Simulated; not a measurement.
# The selenium atom (triplet): the correlation ladder, def2-SVP, part 2 of 2

Gaussian basis; def2-SVP, core rule «outside noble gas», up to 14 orbitals frozen. Earlier steps stand in the parts before.

### 10 CCSDTQ on ROHF

in.yaml

```yaml
crystal:
  periodic: [false, false, false]
  atoms:
    - {symbol: Se, position_ang: [0.000000, 0.000000, 0.000000]}
basis:
  gaussian: {orbitals: def2-SVP}
magnetization: {spin_polarized: false, initial_magnetization: 2}
correlation: {method: ccsdtq, electrons: outside_noble_gas}
```

On the command line:

```sh
dft run in.yaml --threads 1 --pin off --events-out ev --progress --plain --max-ram 2393MiB
```

Standard output, cut to the lines that bear on the results:

```text
Functional definition: HF
  name "HF"
  cite "Fock, Z. Phys. 61, 126 (1930) doi:10.1007/BF01340294"
  parent pbe
[...]
283 factors; integrals over basis functions are off by at most 4.8e-8 eV
[...]
mean field -65294.42722429 eV, -2399.5259423403 hartree, gradient 9.9e-7 eV, S^2 2.000000; 4 other end points of the search recorded, 0 dependent functions left out
[...]
14 core orbitals not correlated: weight in the atoms' cores, before any rotation towards them, 1.000 or more for the frozen orbitals, at most 0.000 for the correlated occupied ones
reference -65294.42722429 eV, -2399.5259423403 hartree; 4, 2 occupied and 14, 16 virtual orbitals, 283 factors
second order -2.07596887 eV of doubles, -0.06402392 eV of singles
cycle   1  -2.46999236 eV  change   -3.3e-1 eV  update   3.8e-2
[...]
cycle   9  -2.59851167 eV  change   -5.5e-7 eV  update   5.9e-7
Total energy: -65297.02573596 eV, -2399.6214358829 hartree
```

Run time: 7 s. Hardware: 1 thread of Intel Xeon Platinum 8375C at 2.90GHz, shared host.

From the report: correlation -2.5985 eV; T1 0.012; largest double amplitude 0.06.

### 11 CCSDTQ on UHF

in.yaml

```yaml
crystal:
  periodic: [false, false, false]
  atoms:
    - {symbol: Se, position_ang: [0.000000, 0.000000, 0.000000]}
basis:
  gaussian: {orbitals: def2-SVP}
magnetization: {spin_polarized: true, initial_magnetization: 2}
correlation: {method: ccsdtq, electrons: outside_noble_gas}
```

Same command.

Standard output, cut to the lines that bear on the results:

```text
Functional definition: HF
  name "HF"
  cite "Fock, Z. Phys. 61, 126 (1930) doi:10.1007/BF01340294"
  parent pbe
[...]
283 factors; integrals over basis functions are off by at most 4.8e-8 eV
[...]
mean field -65294.53028722 eV, -2399.5297298330 hartree, gradient 4.0e-6 eV, S^2 2.006864; 4 other end points of the search recorded, 0 dependent functions left out
14 core orbitals not correlated: weight in the atoms' cores, before any rotation towards them, 1.000 or more for the frozen orbitals, at most 0.000 for the correlated occupied ones
reference -65294.53028722 eV, -2399.5297298330 hartree; 4, 2 occupied and 14, 16 virtual orbitals, 283 factors
second order -2.02363546 eV of doubles, -0.00000000 eV of singles
cycle   1  -2.36195705 eV  change   -3.4e-1 eV  update   4.0e-2
[...]
cycle   9  -2.50323733 eV  change   -5.7e-7 eV  update   7.1e-7
Total energy: -65297.03352455 eV, -2399.6217221083 hartree
```

Run time: 7 s. Hardware: 1 thread of Intel Xeon Platinum 8375C at 2.90GHz, shared host.

From the report: ⟨S²⟩ of the determinant 2.007 (pure triplet: 2.00); correlation -2.5032 eV; T1 0.007; largest double amplitude 0.06.

### 12 CASSCF and MRCISD+Q, 6 electrons in 4 orbitals

in.yaml

```yaml
crystal:
  periodic: [false, false, false]
  atoms:
    - {symbol: Se, position_ang: [0.000000, 0.000000, 0.000000]}
basis:
  gaussian: {orbitals: def2-SVP}
magnetization: {spin_polarized: false, initial_magnetization: 2}
correlation: {method: fic_mrcisd_q, electrons: outside_noble_gas, active_space: {window: {electrons: 6, orbitals: 4}, shells: [{species: Se, l: s, shell: 4}, {species: Se, l: p, shell: 4}]}}
```

Launched as before.

Standard output, cut to the lines that bear on the results:

```text
Functional definition: HF
  name "HF"
  cite "Fock, Z. Phys. 61, 126 (1930) doi:10.1007/BF01340294"
  parent pbe
[...]
283 factors; integrals over basis functions are off by at most 4.8e-8 eV
[...]
mean field -65294.42722429 eV, -2399.5259423403 hartree, gradient 9.9e-7 eV, S^2 2.000000; 3 other end points of the search recorded, 0 dependent functions left out
reference -65294.42722429 eV, -2399.5259423403 hartree; 18, 16 occupied and 14, 16 virtual orbitals, 283 factors
state -65294.42722429 eV, -2399.5259423403 hartree
contracted CI cycle   1: correlation 0.00000000 eV, 0.0000000000 hartree, residual 1.16e1 eV
contracted CI cycle   2: correlation -2.42293790 eV, -0.0890413256 hartree, residual 1.80e0 eV
contracted CI cycle   3: correlation -2.49160680 eV, -0.0915648609 hartree, residual 2.52e-1 eV
contracted CI cycle   4: correlation -2.49294017 eV, -0.0916138616 hartree, residual 4.52e-2 eV
contracted CI cycle   5: correlation -2.49297777 eV, -0.0916152432 hartree, residual 6.52e-3 eV
contracted CI cycle   6: correlation -2.49297849 eV, -0.0916152699 hartree, residual 1.36e-3 eV
contracted CI cycle   7: correlation -2.49297853 eV, -0.0916152710 hartree, residual 2.44e-4 eV
state -65294.42722429 eV, -2399.5259423403 hartree; corrected -65297.04725856 eV, -2399.6222268238 hartree
Total energy: -65297.04725856 eV, -2399.6222268238 hartree
Checks for a lower state left out: starts, orbital_swaps
```

Wall time 0.51 s (1 thread of Intel Xeon Platinum 8375C at 2.90GHz, shared host).

From the report: 2 determinants; active occupations 2.00, 2.00, 1.00, 1.00.

### 13 CASSCF and MRCISD+Q(relaxed), 6 electrons in 4 orbitals

in.yaml

```yaml
crystal:
  periodic: [false, false, false]
  atoms:
    - {symbol: Se, position_ang: [0.000000, 0.000000, 0.000000]}
basis:
  gaussian: {orbitals: def2-SVP}
magnetization: {spin_polarized: false, initial_magnetization: 2}
correlation: {method: fic_mrcisd_q_relaxed, electrons: outside_noble_gas, active_space: {window: {electrons: 6, orbitals: 4}, shells: [{species: Se, l: s, shell: 4}, {species: Se, l: p, shell: 4}]}}
```

The command is unchanged.

Standard output, cut to the lines that bear on the results:

```text
Functional definition: HF
  name "HF"
  cite "Fock, Z. Phys. 61, 126 (1930) doi:10.1007/BF01340294"
  parent pbe
[...]
283 factors; integrals over basis functions are off by at most 4.8e-8 eV
[...]
mean field -65294.42722429 eV, -2399.5259423403 hartree, gradient 9.9e-7 eV, S^2 2.000000; 3 other end points of the search recorded, 0 dependent functions left out
reference -65294.42722429 eV, -2399.5259423403 hartree; 18, 16 occupied and 14, 16 virtual orbitals, 283 factors
state -65294.42722429 eV, -2399.5259423403 hartree
contracted CI cycle   1: correlation 0.00000000 eV, 0.0000000000 hartree, residual 1.16e1 eV
contracted CI cycle   2: correlation -2.42293790 eV, -0.0890413256 hartree, residual 1.80e0 eV
contracted CI cycle   3: correlation -2.49160680 eV, -0.0915648609 hartree, residual 2.52e-1 eV
contracted CI cycle   4: correlation -2.49294017 eV, -0.0916138616 hartree, residual 4.52e-2 eV
contracted CI cycle   5: correlation -2.49297777 eV, -0.0916152432 hartree, residual 6.52e-3 eV
contracted CI cycle   6: correlation -2.49297849 eV, -0.0916152699 hartree, residual 1.36e-3 eV
contracted CI cycle   7: correlation -2.49297853 eV, -0.0916152710 hartree, residual 2.44e-4 eV
state -65294.42722429 eV, -2399.5259423403 hartree; corrected -65297.04725856 eV, -2399.6222268238 hartree
Total energy: -65297.04725856 eV, -2399.6222268238 hartree
Checks for a lower state left out: starts, orbital_swaps
```

Run time: 0.57 s. Hardware: 1 thread of Intel Xeon Platinum 8375C at 2.90GHz, shared host.

From the report: 2 determinants; active occupations 2.00, 2.00, 1.00, 1.00.

### 14 CASSCF and NEVPT4(SD), 6 electrons in 4 orbitals

in.yaml

```yaml
crystal:
  periodic: [false, false, false]
  atoms:
    - {symbol: Se, position_ang: [0.000000, 0.000000, 0.000000]}
basis:
  gaussian: {orbitals: def2-SVP}
magnetization: {spin_polarized: false, initial_magnetization: 2}
correlation: {method: fic_nevpt4_sd, electrons: outside_noble_gas, active_space: {window: {electrons: 6, orbitals: 4}, shells: [{species: Se, l: s, shell: 4}, {species: Se, l: p, shell: 4}]}}
```

The command is unchanged.

Standard output:

```text
Functional definition: HF
  name "HF"
  cite "Fock, Z. Phys. 61, 126 (1930) doi:10.1007/BF01340294"
  parent pbe
  exchange = exact_x
  correlation = 0
283 factors; integrals over basis functions are off by at most 4.8e-8 eV
mean field evaluation 1: about -65294.3369 eV, gradient 3.7e0 eV
mean field evaluation 2: about -65294.3370 eV, gradient 3.7e0 eV
mean field evaluation 4: about -65294.4269 eV, gradient 4.7e-1 eV
mean field evaluation 8: about -65294.4272 eV, gradient 1.3e-4 eV
mean field evaluation 16: about -65294.4272 eV, gradient 1.7e-4 eV
mean field evaluation 32: about -65294.4272 eV, gradient 3.3e-5 eV
mean field -65294.42722429 eV, -2399.5259423403 hartree, gradient 9.9e-7 eV, S^2 2.000000; 3 other end points of the search recorded, 0 dependent functions left out
reference -65294.42722429 eV, -2399.5259423403 hartree; 18, 16 occupied and 14, 16 virtual orbitals, 283 factors
state -65294.42722429 eV, -2399.5259423403 hartree
state -65294.42722429 eV, -2399.5259423403 hartree; corrected -65296.98731792 eV, -2399.6200240460 hartree
Total energy: -65296.98731792 eV, -2399.6200240460 hartree
Checks for a lower state left out: starts, orbital_swaps
```

Wall time 0.51 s (1 thread of Intel Xeon Platinum 8375C at 2.90GHz, shared host).

From the report: 2 determinants; active occupations 2.00, 2.00, 1.00, 1.00.

### 15 CASSCF and NEVPT2, 6 electrons in 4 orbitals

in.yaml

```yaml
crystal:
  periodic: [false, false, false]
  atoms:
    - {symbol: Se, position_ang: [0.000000, 0.000000, 0.000000]}
basis:
  gaussian: {orbitals: def2-SVP}
magnetization: {spin_polarized: false, initial_magnetization: 2}
correlation: {method: sc_nevpt2, electrons: outside_noble_gas, active_space: {window: {electrons: 6, orbitals: 4}, shells: [{species: Se, l: s, shell: 4}, {species: Se, l: p, shell: 4}]}}
```

Launched as before.

Standard output:

```text
Functional definition: HF
  name "HF"
  cite "Fock, Z. Phys. 61, 126 (1930) doi:10.1007/BF01340294"
  parent pbe
  exchange = exact_x
  correlation = 0
283 factors; integrals over basis functions are off by at most 4.8e-8 eV
mean field evaluation 1: about -65294.3369 eV, gradient 3.7e0 eV
mean field evaluation 2: about -65294.3370 eV, gradient 3.7e0 eV
mean field evaluation 4: about -65294.4269 eV, gradient 4.7e-1 eV
mean field evaluation 8: about -65294.4272 eV, gradient 1.3e-4 eV
mean field evaluation 16: about -65294.4272 eV, gradient 1.7e-4 eV
mean field evaluation 32: about -65294.4272 eV, gradient 3.3e-5 eV
mean field -65294.42722429 eV, -2399.5259423403 hartree, gradient 9.9e-7 eV, S^2 2.000000; 3 other end points of the search recorded, 0 dependent functions left out
reference -65294.42722429 eV, -2399.5259423403 hartree; 18, 16 occupied and 14, 16 virtual orbitals, 283 factors
state -65294.42722429 eV, -2399.5259423403 hartree
state -65294.42722429 eV, -2399.5259423403 hartree; corrected -65296.42639261 eV, -2399.5994104208 hartree
Total energy: -65296.42639261 eV, -2399.5994104208 hartree
Checks for a lower state left out: starts, orbital_swaps
```

Run time: 0.33 s. Hardware: 1 thread of Intel Xeon Platinum 8375C at 2.90GHz, shared host.

From the report: 2 determinants; active occupations 2.00, 2.00, 1.00, 1.00.

### 16 Natural occupations

Natural occupations of the CASSCF valence state about the gap (report; correlated orbitals 1 to 4): 2.000, 2.000, 1.000, 1.000. The count of effectively unpaired electrons, Σ n²(2 − n)², is 2.00; a single determinant of this spin has 2.

### 17 The ladder

The yardstick is UCCSDTQ, where the cluster series has nearly closed. Rows without a time come out of other runs: HF, MP2 and CCSD of CCSD(T), CCSDT of CCSDT(Q), CASSCF and MRCISD of the multireference runs.

```csv
method,energy from the lowest RHF (meV),from UCCSDTQ (meV),time
RHF,0.0,+2606.3,
UHF,-103.1,+2503.2,
RMP2,-2139.8,+466.5,
UMP2,-2126.5,+479.8,
CISD,-2500.4,+105.9,0.66 s
RCCSD,-2554.2,+52.1,
UCCSD,-2564.3,+42.0,
RCCSD(T),-2588.7,+17.6,0.6 s
UCCSD(T),-2597.0,+9.3,0.54 s
BCCD(T),-2589.0,+17.3,0.63 s
RCCSDT,-2595.7,+10.6,
UCCSDT,-2603.6,+2.7,
CISDTQ,-2597.4,+8.9,1.4 s
RCCSDT(Q),-2598.1,+8.2,1.8 s
UCCSDT(Q),-2605.9,+0.4,1.7 s
RCCSDTQ,-2598.5,+7.8,7 s
UCCSDTQ,-2606.3,0,7 s
CASSCF valence,0.0,+2606.3,
NEVPT2 valence,-1999.2,+607.1,0.33 s
NEVPT4(SD) valence,-2560.1,+46.2,0.51 s
MRCISD valence,-2493.0,+113.3,
MRCISD+Q valence,-2620.0,-13.7,0.51 s
MRCISD+Q(relaxed) valence,-2620.0,-13.7,0.57 s
```

Among the levels timed on like hardware and quicker than the yardstick, those that no quicker one beats, quickest first: NEVPT2 valence (0.33 s, +607.1 meV); MRCISD+Q valence (0.51 s, -13.7 meV); UCCSD(T) (0.54 s, +9.3 meV); CISDTQ (1.4 s, +8.9 meV); UCCSDT(Q) (1.7 s, +0.4 meV). Runs this short are mostly start-up, so their order is noise.

### 18 Outcome

This closing draws on all 2 parts.

| quantity | value |
| --- | --- |
| UCCSDTQ below the RHF energy | -2.6063 eV |
| RMP2 from UCCSDTQ | +466.5 meV |
| UMP2 from UCCSDTQ | +479.8 meV |
| RCCSD from UCCSDTQ | +52.1 meV |
| RCCSD(T) from UCCSDTQ | +17.6 meV |
| UCCSD(T) from UCCSDTQ | +9.3 meV |
| RCCSDT(Q) from UCCSDTQ | +8.2 meV |
| UCCSDT(Q) from UCCSDTQ | +0.4 meV |
| NEVPT2 valence from UCCSDTQ | +607.1 meV |
| NEVPT4(SD) valence from UCCSDTQ | +46.2 meV |
| MRCISD+Q valence from UCCSDTQ | -13.7 meV |
| levels within 1 kcal/mol (43 meV) | UCCSD, RCCSD(T), UCCSD(T), BCCD(T), RCCSDT, UCCSDT, CISDTQ, RCCSDT(Q), UCCSDT(Q), RCCSDTQ, MRCISD+Q valence, MRCISD+Q(relaxed) valence |
| T1 diagnostic | 0.012 |
| effectively unpaired electrons | 2.00 |

In words: RCCSD(T) lands +17.6 meV from the yardstick (0.7 % of the correlation energy). One determinant dominates. Of the multireference levels listed MRCISD+Q valence comes nearest in total energy (-13.7 meV), which doesn't show that its space is the better one. These misses are within one basis, not against nature; the frozen cores of restricted and unrestricted runs differ, which can shift their rows.
